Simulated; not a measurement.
# MnPt3: magnetic order and moments

Aim, for MnPt3: sweep the held total moment.

Program: an electronic-structure code. Level of theory: DFT PBE, scalar-relativistic, plane waves, PAW. These are calculated values, not measurements.

1 further run of the same task is left out (set aside as unsound or not needed). Runs told in other sessions of the task aren't counted.

## Step 1: The structure to begin with

The structure is cubic, space group Pm-3m (No. 221). Conventional cell: a = 3.897 Å, b = 3.897 Å, c = 3.897 Å, α = 90.00°, β = 90.00°, γ = 90.00°. Mn (site symmetry m-3m) has 12 Pt at 2.76 Å in its first shell of neighbours. Pt (site symmetry 4/mmm) is surrounded by 4 Mn at 2.76 Å and 8 Pt at 2.76 Å.

Structure file:

```cif
data_structure
_symmetry_space_group_name_H-M 'P 1'
_symmetry_Int_Tables_number 1
_cell_length_a 3.8970
_cell_length_b 3.8970
_cell_length_c 3.8970
_cell_angle_alpha 90.000
_cell_angle_beta 90.000
_cell_angle_gamma 90.000
_cell_volume 59.18
loop_
_atom_site_label
_atom_site_type_symbol
_atom_site_fract_x
_atom_site_fract_y
_atom_site_fract_z
_atom_site_occupancy
Mn1 Mn 0.00000 0.00000 0.00000 1
Pt1 Pt 0.00000 0.50000 0.50000 1
Pt2 Pt 0.50000 0.00000 0.50000 1
Pt3 Pt 0.50000 0.50000 0.00000 1
```

Source of the structure: the Crystallography Open Database. It is taken as it stands there.

## Step 2: The base input

Input file input.yaml:

```yaml
crystal:
  lattice:
    - [3.897, 0.0, 0.0]
    - [0.0, 3.897, 0.0]
    - [0.0, 0.0, 3.897]
  atoms:
    - { symbol: Mn, position: [0.0, 0.0, 0.0], spin: 4.13 }
    - { symbol: Pt, position: [0.0, 0.5, 0.5], spin: 0.14 }
    - { symbol: Pt, position: [0.5, 0.0, 0.5], spin: 0.14 }
    - { symbol: Pt, position: [0.5, 0.5, 0.0], spin: 0.14 }
basis:
  ecutwfc: 420
kpoints:
  mp_grid: { grid: [12, 12, 12] }
hamiltonian:
  xc: pbe
scf:
  occupations: { method: gaussian, width: 0.1 }
output:
  forces: true
  stress: true
  eigenvalues: true
  populations: true
magnetization:
  spin_polarized: true
```


## Step 3: Held total moment set to 0 μB

Input file input.yaml:

```yaml
crystal:
  lattice:
    - [3.897, 0.0, 0.0]
    - [0.0, 3.897, 0.0]
    - [0.0, 0.0, 3.897]
  atoms:
    - { symbol: Mn, position: [0.0, 0.0, 0.0] }
    - { symbol: Pt, position: [0.0, 0.5, 0.5] }
    - { symbol: Pt, position: [0.5, 0.0, 0.5] }
    - { symbol: Pt, position: [0.5, 0.5, 0.0] }
basis:
  ecutwfc: 420
kpoints:
  mp_grid: { grid: [12, 12, 12] }
hamiltonian:
  xc: pbe
scf:
  occupations: { method: gaussian, width: 0.1 }
  lower_state_search: "off"
output:
  forces: true
  stress: true
  eigenvalues: true
magnetization:
  spin_polarized: true
  initial_magnetization: 0.0
  spin_locking: { lock_magnetization: hard }
```

Run with:

```console
$ dft run input.yaml --threads 1 --pin off --max-ram 2560MiB --backend cpu --events-out ev --progress --plain --runs-dir out
```

## Step 4: Held total moment set to 0.62 μB

input.yaml, as its differences from that of step 3:

```diff
@@ -25,3 +25,3 @@
   spin_polarized: true
-  initial_magnetization: 0.0
+  initial_magnetization: 0.62
   spin_locking: { lock_magnetization: hard }
```

## Step 5: Held total moment: 1.25 μB

input.yaml, as its differences from that of step 4:

```diff
@@ -25,3 +25,3 @@
   spin_polarized: true
-  initial_magnetization: 0.62
+  initial_magnetization: 1.25
   spin_locking: { lock_magnetization: hard }
```

## Step 6: Held total moment: 1.88 μB

input.yaml, as its differences from that of step 5:

```diff
@@ -25,3 +25,3 @@
   spin_polarized: true
-  initial_magnetization: 1.25
+  initial_magnetization: 1.88
   spin_locking: { lock_magnetization: hard }
```

## Step 7: Held total moment set to 2.5 μB

input.yaml, as its differences from that of step 6:

```diff
@@ -25,3 +25,3 @@
   spin_polarized: true
-  initial_magnetization: 1.88
+  initial_magnetization: 2.5
   spin_locking: { lock_magnetization: hard }
```

## Step 8: Held total moment set to 3.12 μB

input.yaml, as its differences from that of step 7:

```diff
@@ -25,3 +25,3 @@
   spin_polarized: true
-  initial_magnetization: 2.5
+  initial_magnetization: 3.12
   spin_locking: { lock_magnetization: hard }
```

## Step 9: Held total moment: 3.75 μB

input.yaml, as its differences from that of step 8:

```diff
@@ -25,3 +25,3 @@
   spin_polarized: true
-  initial_magnetization: 3.12
+  initial_magnetization: 3.75
   spin_locking: { lock_magnetization: hard }
```

## Step 10: Held total moment: 4.38 μB

input.yaml, as its differences from that of step 9:

```diff
@@ -25,3 +25,3 @@
   spin_polarized: true
-  initial_magnetization: 3.75
+  initial_magnetization: 4.38
   spin_locking: { lock_magnetization: hard }
```

## Step 11: Held total moment: 5 μB

input.yaml, as its differences from that of step 10:

```diff
@@ -25,3 +25,3 @@
   spin_polarized: true
-  initial_magnetization: 4.38
+  initial_magnetization: 5.0
   spin_locking: { lock_magnetization: hard }
```

(Steps that only read results are left out.)

What results come out of these runs, taken together? Wanted: held moment of lowest energy.

The runs gave:

| quantity | value |
| --- | --- |
| held moment of lowest energy | 4.38 μB/cell |

The energy is lowest at 4.38 μB per cell on this grid, 370 meV/atom under the state without net moment. The pressure climbs by 11.6 GPa from the first to the last point: a larger moment wants a larger cell. Spin-orbit coupling is left out for Pt.

Time and hardware: 10 of the runs behind this (PBE single point; inputs of 4 atoms) needed 9.5 to 41 s of wall time each (median 22 s), on one thread of Arm Neoverse V1 or Intel Xeon Platinum 8581C (Emerald Rapids). The hosts were shared, and the program was a development build.
